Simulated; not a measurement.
**WNH (triplet): inputs that go wrong**

3 inputs are run for WNH (triplet) as typed; the log has to tell whether the result can be used and what must change.

Program: an electronic-structure code, Gaussian basis. Level of theory: the settings change from run to run. These are calculated values, not measurements.

12 further runs of the same task are left out: 3 that didn't finish, 9 set aside as unsound or not needed.

## Step 1: What is computed

The geometry is a PBE0/def2-TZVP stationary point (not a proven minimum) of the parent state, kept for this charge and spin. No spin-orbit coupling is included. Elements past krypton take def2 core potentials.

3 atoms, charge 0, spin multiplicity 3.

Atoms are counted from 1 here; the program's logs count them from 0.

Bond lengths: W1–N2 1.684 Å, N2–H3 1.008 Å. Angles: W1–N2–H3 180.0°.

## Step 2: Attempt 1

Contents of in.yaml:

```yaml
crystal:
  periodic: [false, false, false]
  atoms:
    - {symbol: W, position_ang: [0.000000, 0.000000, 1.458467]}
    - {symbol: N, position_ang: [0.000000, 0.000000, -0.225333]}
    - {symbol: H, position_ang: [0.000000, 0.000000, -1.233133]}
basis:
  gaussian: {orbitals: def2-mTZVP}
correlation: {method: fic_mrcisd_q, electrons: outside_noble_gas, active_space: {window: {electrons: 4, orbitals: 4}}}
magnetization: {spin_polarized: true, initial_magnetization: 2}
```

Command:

```sh
dft run in.yaml --threads 1 --pin off --events-out ev --progress --plain --max-ram 2393MiB
```

What it wrote:

```text
Error: invalid value for `correlation.active_space`: it starts from restricted Hartree–Fock orbitals; set hamiltonian.xc: hf without magnetization.spin_polarized
```

It took 0.03 s on 1 thread of Arm Neoverse V2, shared host.

Diagnosis: The run was refused. An active space is asked on unrestricted orbitals. Fix: drop spin_polarized: true.

## Step 3: Attempt 2

Contents of in.yaml:

```yaml
crystal:
  periodic: [false, false, false]
  atoms:
    - {symbol: W, position_ang: [0.000000, 0.000000, 1.458467]}
    - {symbol: N, position_ang: [0.000000, 0.000000, -0.225333]}
    - {symbol: H, position_ang: [0.000000, 0.000000, -1.233133]}
basis:
  gaussian: {orbitals: def2-SVP}
magnetization: {spin_polarized: false, initial_magnetization: 3}
hamiltonian: {xc: hf}
output: {orbitals: {seedname: orbitals}}
```

Same command.

What it wrote:

```text
Error: a molecule whose nuclei and cores have a total charge of 22 cannot have a net charge of 0 together with 3 unpaired electrons
```

Wall time 0.03 s (1 thread of Arm Neoverse V2, shared host).

**Diagnosis.** The run was refused. The number of unpaired electrons doesn't fit the electron count. Cure: make charge and initial_magnetization agree.

## Step 4: Attempt 3

Contents of in.yaml:

```yaml
crystal:
  periodic: [false, false, false]
  atoms:
    - {symbol: W, position_ang: [0.000000, 0.000000, 1.458467]}
    - {symbol: N, position_ang: [0.000000, 0.000000, -0.225333]}
    - {symbol: H, position_ang: [0.000000, 0.000000, -1.233133]}
basis:
  gaussian: {orbitals: def2-SVP}
magnetization: {spin_polarized: false, initial_magnetization: 2}
correlation: {active_space: {ras: {orbitals: [5, 2, 39], electrons: 32, max_holes: 2, max_particles: 2}, fixed_orbitals: true}}
accuracy: high
output: {forces: true}
```

Launched as before.

What it wrote:

```text
Functional definition: HF
  name "HF"
  cite "Fock, Z. Phys. 61, 126 (1930) doi:10.1007/BF01340294"
  parent pbe
  exchange = exact_x
  correlation = 0
1030 factors; integrals over basis functions are off by at most 3.2e-9 eV
mean field evaluation 1: about -3296.3457 eV, gradient 3.9e1 eV
mean field evaluation 2: about -3296.4476 eV, gradient 3.9e1 eV
mean field evaluation 4: about -3299.9131 eV, gradient 3.0e0 eV
mean field evaluation 8: about -3299.9701 eV, gradient 3.3e-1 eV
mean field evaluation 16: about -3299.9709 eV, gradient 1.9e-7 eV
mean field evaluation 32: about -3296.2030 eV, gradient 1.2e-4 eV
mean field evaluation 64: about -3298.3930 eV, gradient 2.8e0 eV
mean field evaluation 96: about -3296.4020 eV, gradient 1.8e0 eV
mean field evaluation 128: about -3299.8743 eV, gradient 1.4e0 eV
mean field evaluation 160: about -3299.9461 eV, gradient 5.1e-1 eV
mean field evaluation 192: about -3298.0446 eV, gradient 5.7e-1 eV
mean field evaluation 224: about -3298.5068 eV, gradient 7.6e-4 eV
mean field -3299.97094166 eV, -121.2716953052 hartree, gradient 2.6e-8 eV, S^2 2.000000; 20 other end points of the search recorded, 0 dependent functions left out
reference -3299.97094166 eV, -121.2716953052 hartree; 12, 10 occupied and 39, 41 virtual orbitals, 1030 factors
Error: 32 electrons in 46 orbitals form no window around the highest filled level of the reference
```

Run time: 3.1 s. Hardware: 1 thread of Arm Neoverse V2, shared host.

What is wrong: The run stopped with an error. The electron count of the restricted space is wrong. To mend it, count the correlated electrons again.

## Step 5: How the runs ended

| attempt | level | ended | cause | time |
| --- | --- | --- | --- | --- |
| 1 | MRCISD+Q(4,4)/def2-mTZVP | refused | an active space is asked on unrestricted orbitals | 0.03 s |
| 2 | HF/def2-SVP | refused | the number of unpaired electrons doesn't fit the electron count | 0.03 s |
| 3 | CISD/def2-SVP | stopped by an error | the electron count of the restricted space is wrong | 3.1 s |

2 refused, 1 stopped by an error.
